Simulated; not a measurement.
# W3N4: a frozen normal mode, part 2 of 2

Aim: for W3N4, freeze in mode 1 at growing amplitude.

DFT PBEsol, scalar-relativistic, plane waves, PAW. Earlier steps stand in the parts before.

## (8) Point x = 0.228 Å

input.yaml reads:

```yaml
crystal:
  lattice:
    - [4.1798687717, 0.0, 0.0]
    - [0.0, 4.1798687717, 0.0]
    - [0.0, 0.0, 4.1798687717]
  atoms:
    - { symbol: W, position: [0.5, 0.5, 0.0212424804] }
    - { symbol: W, position: [0.0, 0.5, 0.4893329451] }
    - { symbol: W, position: [0.5, 0.0, 0.4893329451] }
    - { symbol: "N", position: [0.5, 0.5, 0.554427546] }
    - { symbol: "N", position: [0.5, 0.0, -0.0232710357] }
    - { symbol: "N", position: [0.0, 0.5, -0.0232710357] }
    - { symbol: "N", position: [0.0, 0.0, 0.4933171475] }
basis:
  ecutwfc: 420
kpoints:
  mp_grid: { grid: [10, 10, 10] }
hamiltonian:
  xc: pbesol
scf:
  occupations: { method: gaussian, width: 0.15 }
output:
  forces: true
  stress: true
  eigenvalues: true
  write_density: true
  write_potential: true
  elf: true
  volumetric_format: npy
```

Command:

```bash
dft run input.yaml --threads 2 --pin off --max-ram 5120MiB --backend cpu --events-out ev --progress --plain --runs-dir out
```

Log, cut to the lines that bear on the results:

```text
Warning: RAYON_NUM_THREADS=2 ignored (pool sized by the plan → 2); use --threads N
[...]
Pseudopotentials: kind: paw
Pseudopotential: W, paw, valence charge 14, recommended cutoff 420 eV (normal), W.paw
Pseudopotential: N, paw, valence charge 5, recommended cutoff 420 eV (normal), N.paw
Functional definition: PBEsol
[...]
Crystal: 7 atoms, lattice volume = 73.028 Å³
Basis set: ecut = 420 eV, 1365 PW (Γ), exchange–correlation on 60×60×60 points (8 copies of the dense FFT grid, shifted against one another)
Bands: 38, of which v1, the nominal top of the filled ones, is band 31 counted from 1 (30 counted from 0)
Symmetry: 8 space group operations
Space group: P4mm (ITA 99), of the structure as read, at distance tolerance 4.2e-5 Å
k-points: 126 of 1000 (time reversal used)
[...]
SCF iter   1: F=—  HF=-32285.479420 eV  |F-HF|=—  |Δ(HF+E_count)|=         —  Δρ=1.54e-2  dr2=1.59e-1  ethr=1.77e-3  ⟨swp⟩=6.3  Hψ=19813  notcnv=0
[...]
SCF iter   6: F=-32285.447825 eV  HF=-32285.447825 eV  |F-HF|=2.31e-8  |Δ(HF+E_count)|=   7.00e-8  Δρ=1.16e-5  dr2=7.57e-8  ethr=1.61e-10  ⟨swp⟩=16.0  Hψ=40185  notcnv=0
[...]
SCF converged after 6 iterations
Free energy (F): -32285.447825 eV
[...]
E sigma→0 (E₀):  -32285.432253 eV
Entropy (-TS):   -0.031143 eV (-4.449 meV/atom)
Fermi energy:    19.053360 eV
[...]
--- Forces (eV/Å), atoms counted from 1 ---
  atom   1  W      0.00000000     0.00000000     2.94427671
  atom   2  W      0.00000000     0.00000000    -1.37422845
  atom   3  W     -0.00000000     0.00000000    -1.37422845
  atom   4  N     -0.00000000     0.00000000    -1.02328132
  atom   5  N      0.00000000     0.00000000     0.50606737
  atom   6  N      0.00000000     0.00000000     0.50606737
  atom   7  N      0.00000000     0.00000000    -0.18472286
[...]
--- Stress (GPa, compression-positive) ---
       -5.541896       0.000000       0.000000
        0.000000      -5.541896       0.000000
        0.000000       0.000000      12.199364
  P = ⅓ Tr σ = 0.3719 GPa (3.719 kbar)
--- Band table (eV; the first three rows and the last of 126) ---
[...]
```

Run time: 7.7 s. Hardware: 2 threads of AMD EPYC 9R45 (Zen 5), shared host; peak memory 0.58 GiB.

Density in a lattice plane of the grid's cell (edges 4.18 and 4.18 Å, at 0.500 of the third edge), which holds W and N.

Ten even steps from ' ' (0.31 e/Å³) to '@' (5.27 e/Å³):
```
****++--....  ..--**@@@@@@@@@@**--..  ....--++**
**++==::..      ..==**##%%##**==..      ..::==++
----::..          ..::--==--::..          ..::--
......              ..........              ....
....                ..........                ..
::....            ..::::--::::..            ....
++==--::..      ..::--==++==--::..      ..::--==
%%%%##==::..    ..--++******++--..    ..::==##%%
@@@@@@**--..    ..--++******++--..    ..--**@@@@
##@@@@##==..    ..--==++**++==--..    ..==##@@@@
%%@@@@##==..    ....--======--....    ..==##@@@@
@@@@%%++--..        ..::::::..        ..--++%%@@
****++--..                              ..--++**
::::::..                                  ..::::
                        ..                      
                  ..::------::..                
......          ..--++######++--..          ....
----::..      ..--**%%@@@@@@%%**--..      ..::--
++++==::..    ..==##@@@@%%@@@@##==..    ..::==++
****++--::..  ..==%%@@%%%%%%@@%%==..  ..::--++**
```
Columns run along the first of these edges and rows up along the second, over one cell in 24 and 20 even steps from the bottom left corner. Atoms in the plane (fractional): W at (0.50, 0.02), W at (0.00, 0.49), N at (0.50, 0.55), N at (0.00, 0.98).

ELF in the same plane.

Ten even steps from '0' (0.06) to '9' (0.80):
```
037996326886468862369973
579996324788888742369997
999975212356665321257999
888653211223332211235688
443321123456665432112334
332211236899999863211223
666431258998889985213466
788752269974347996225788
357863269962026996236875
026863259975357995236862
136863148998889984136863
678852135789998753125887
787642224455655442224678
444332332221112223323344
112233332111111123333221
544443322455655422334444
998764224788888742246789
999974226886568862247999
568985236862026863258986
027996237852025873269972
```
Columns run along the first of these edges and rows up along the second, over one cell in 24 and 20 even steps from the bottom left corner. Atoms in the plane (fractional): W at (0.50, 0.02), W at (0.00, 0.49), N at (0.50, 0.55), N at (0.00, 0.98).

Both are smooth fields of the valence electrons: close to the nuclei they are not physical.

The highest ELF values outside the cores: 0.82 in the shell around N, 0.6 Å from N.

## (9) x = 0.163 Å

input.yaml reads:

```yaml
crystal:
  lattice:
    - [4.1798687717, 0.0, 0.0]
    - [0.0, 4.1798687717, 0.0]
    - [0.0, 0.0, 4.1798687717]
  atoms:
    - { symbol: W, position: [0.5, 0.5, 0.0151732003] }
    - { symbol: W, position: [0.0, 0.5, 0.4923806751] }
    - { symbol: W, position: [0.5, 0.0, 0.4923806751] }
    - { symbol: "N", position: [0.5, 0.5, 0.5388768186] }
    - { symbol: "N", position: [0.5, 0.0, -0.0166221684] }
    - { symbol: "N", position: [0.0, 0.5, -0.0166221684] }
    - { symbol: "N", position: [0.0, 0.0, 0.4952265339] }
basis:
  ecutwfc: 420
kpoints:
  mp_grid: { grid: [10, 10, 10] }
hamiltonian:
  xc: pbesol
scf:
  occupations: { method: gaussian, width: 0.15 }
output:
  forces: true
  stress: true
  eigenvalues: true
```

Command:

```bash
dft run input.yaml --threads 2 --pin off --max-ram 5120MiB --backend cpu --events-out ev --progress --plain --runs-dir out
```

Log, cut to the lines that bear on the results:

```text
[...]
SCF converged after 7 iterations
Free energy (F): -32285.399610 eV
[...]
E sigma→0 (E₀):  -32285.386713 eV
Entropy (-TS):   -0.025794 eV (-3.685 meV/atom)
Fermi energy:    19.127859 eV
[...]
--- Forces (eV/Å), atoms counted from 1 ---
  atom   1  W      0.00000000     0.00000000     2.55087571
  atom   2  W      0.00000000     0.00000000    -1.34289972
  atom   3  W     -0.00000000     0.00000000    -1.34289972
  atom   4  N     -0.00000000     0.00000000    -0.19737271
  atom   5  N      0.00000000     0.00000000     0.23313503
  atom   6  N      0.00000000     0.00000000     0.23313503
  atom   7  N      0.00000000     0.00000000    -0.13398475
[...]
--- Stress (GPa, compression-positive) ---
       -3.846225       0.000000       0.000000
        0.000000      -3.846225       0.000000
        0.000000       0.000000       7.524469
  P = ⅓ Tr σ = -0.0560 GPa (-0.560 kbar)
--- Band table (eV; the first three rows and the last of 126) ---
[...]
```

It took 5.8 s on 2 threads of AMD EPYC 9R45 (Zen 5), shared host; peak memory 0.56 GiB.

## (10) x = 0.098 Å

input.yaml reads:

```yaml
crystal:
  lattice:
    - [4.1798687717, 0.0, 0.0]
    - [0.0, 4.1798687717, 0.0]
    - [0.0, 0.0, 4.1798687717]
  atoms:
    - { symbol: W, position: [0.5, 0.5, 0.0091039202] }
    - { symbol: W, position: [0.0, 0.5, 0.4954284051] }
    - { symbol: W, position: [0.5, 0.0, 0.4954284051] }
    - { symbol: "N", position: [0.5, 0.5, 0.5233260912] }
    - { symbol: "N", position: [0.5, 0.0, -0.009973301] }
    - { symbol: "N", position: [0.0, 0.5, -0.009973301] }
    - { symbol: "N", position: [0.0, 0.0, 0.4971359204] }
basis:
  ecutwfc: 420
kpoints:
  mp_grid: { grid: [10, 10, 10] }
hamiltonian:
  xc: pbesol
scf:
  occupations: { method: gaussian, width: 0.15 }
output:
  forces: true
  stress: true
  eigenvalues: true
```

Command:

```bash
dft run input.yaml --threads 2 --pin off --max-ram 5120MiB --backend cpu --events-out ev --progress --plain --runs-dir out
```

Log, cut to the lines that bear on the results:

```text
[...]
SCF converged after 7 iterations
Free energy (F): -32285.312157 eV
[...]
E sigma→0 (E₀):  -32285.299497 eV
Entropy (-TS):   -0.025320 eV (-3.617 meV/atom)
Fermi energy:    19.173079 eV
[...]
--- Forces (eV/Å), atoms counted from 1 ---
  atom   1  W      0.00000000     0.00000000     2.06023603
  atom   2  W     -0.00000000     0.00000000    -1.08488823
  atom   3  W     -0.00000000     0.00000000    -1.08488823
  atom   4  N     -0.00000000     0.00000000     0.17948222
  atom   5  N      0.00000000     0.00000000     0.00328477
  atom   6  N      0.00000000     0.00000000     0.00328477
  atom   7  N      0.00000000     0.00000000    -0.07650951
[...]
--- Stress (GPa, compression-positive) ---
       -2.319606       0.000000       0.000000
        0.000000      -2.319606       0.000000
        0.000000       0.000000       4.035587
  P = ⅓ Tr σ = -0.2012 GPa (-2.012 kbar)
--- Band table (eV; the first three rows and the last of 126) ---
[...]
```

It took 5.5 s on 2 threads of AMD EPYC 9R45 (Zen 5), shared host; peak memory 0.56 GiB.

## (11) x = 0.033 Å

input.yaml reads:

```yaml
crystal:
  lattice:
    - [4.1798687717, 0.0, 0.0]
    - [0.0, 4.1798687717, 0.0]
    - [0.0, 0.0, 4.1798687717]
  atoms:
    - { symbol: W, position: [0.5, 0.5, 0.0030346401] }
    - { symbol: W, position: [0.0, 0.5, 0.498476135] }
    - { symbol: W, position: [0.5, 0.0, 0.498476135] }
    - { symbol: "N", position: [0.5, 0.5, 0.5077753637] }
    - { symbol: "N", position: [0.5, 0.0, -0.0033244337] }
    - { symbol: "N", position: [0.0, 0.5, -0.0033244337] }
    - { symbol: "N", position: [0.0, 0.0, 0.4990453068] }
basis:
  ecutwfc: 420
kpoints:
  mp_grid: { grid: [10, 10, 10] }
hamiltonian:
  xc: pbesol
scf:
  occupations: { method: gaussian, width: 0.15 }
output:
  forces: true
  stress: true
  eigenvalues: true
```

Command:

```bash
dft run input.yaml --threads 2 --pin off --max-ram 5120MiB --backend cpu --events-out ev --progress --plain --runs-dir out
```

Log, cut to the lines that bear on the results:

```text
Warning: RAYON_NUM_THREADS=2 ignored (pool sized by the plan → 2); use --threads N
[...]
[... 4 set-up lines as earlier in the session ...]
[...]
Crystal: 7 atoms, lattice volume = 73.028 Å³
Basis set: ecut = 420 eV, 1365 PW (Γ), exchange–correlation on 60×60×60 points (8 copies of the dense FFT grid, shifted against one another)
Bands: 38, of which v1, the nominal top of the filled ones, is band 31 counted from 1 (30 counted from 0)
[... 2 set-up lines as earlier in the session ...]
k-points: 126 of 1000 (time reversal used)
[...]
SCF iter   1: F=—  HF=-32285.287219 eV  |F-HF|=—  |Δ(HF+E_count)|=         —  Δρ=1.80e-2  dr2=2.35e-1  ethr=1.77e-3  ⟨swp⟩=6.6  Hψ=19931  notcnv=0
[...]
SCF iter   7: F=-32285.236240 eV  HF=-32285.236240 eV  |F-HF|=7.41e-9  |Δ(HF+E_count)|=   1.13e-8  Δρ=4.90e-6  dr2=1.39e-8  ethr=1.61e-10  ⟨swp⟩=10.0  Hψ=21516  notcnv=0
[...]
SCF converged after 7 iterations
Free energy (F): -32285.236240 eV
[...]
E sigma→0 (E₀):  -32285.221460 eV
Entropy (-TS):   -0.029560 eV (-4.223 meV/atom)
Fermi energy:    19.237068 eV
[...]
--- Forces (eV/Å), atoms counted from 1 ---
  atom   1  W      0.00000000     0.00000000     0.91467071
  atom   2  W      0.00000000     0.00000000    -0.46127670
  atom   3  W     -0.00000000     0.00000000    -0.46127670
  atom   4  N     -0.00000000     0.00000000     0.15607980
  atom   5  N      0.00000000     0.00000000    -0.06199540
  atom   6  N      0.00000000     0.00000000    -0.06199540
  atom   7  N      0.00000000     0.00000000    -0.02417693
[...]
--- Stress (GPa, compression-positive) ---
       -0.656652       0.000000       0.000000
        0.000000      -0.656652       0.000000
        0.000000       0.000000       0.714577
  P = ⅓ Tr σ = -0.1996 GPa (-1.996 kbar)
--- Band table (eV; the first three rows and the last of 126) ---
[...]
```

It took 5.9 s on 2 threads of AMD EPYC 9R45 (Zen 5), shared host; peak memory 0.56 GiB.

## (12) The scan collected

Collected from the runs (energy zero: the undisturbed cell):

```tsv
x (Å)	ΔE (meV/cell)	force along the mode (eV/Å)	pressure (GPa)
-0.260	-222.6	0.391	0.7
-0.130	-134.8	-1.380	-0.2
0.000	0.0	0.000	-0.2
0.033	-12.9	0.750	-0.2
0.065	-45.5	1.210	-0.2
0.098	-88.8	1.415	-0.2
0.163	-176.2	1.142	-0.1
0.195	-207.5	0.763	0.1
0.228	-224.5	0.254	0.4
```

Not run, since symmetry makes them alike: 0.260 repeats -0.260, -0.195 repeats 0.195, 0.130 repeats -0.130, -0.065 repeats 0.065. Energy, pressure and gap are the same there.

## (13) Summary of results

The summary covers parts 1 to 2.

| quantity | value |
| --- | --- |
| harmonic wavenumber of the mode | 338i cm⁻¹ |
| the same from the force at an amplitude of 0.033 Å | 320i cm⁻¹ |
| lowest sampled point | 224.5 meV/cell below the start, at x = 0.228 Å |

What this shows: The force at the smallest amplitude gives 320i cm⁻¹ against 338i cm⁻¹ from the phonon run, so the curve is close to a parabola there. Cell and other modes are frozen, so the relaxed gain would be larger. The runs treat W without spin-orbit coupling.
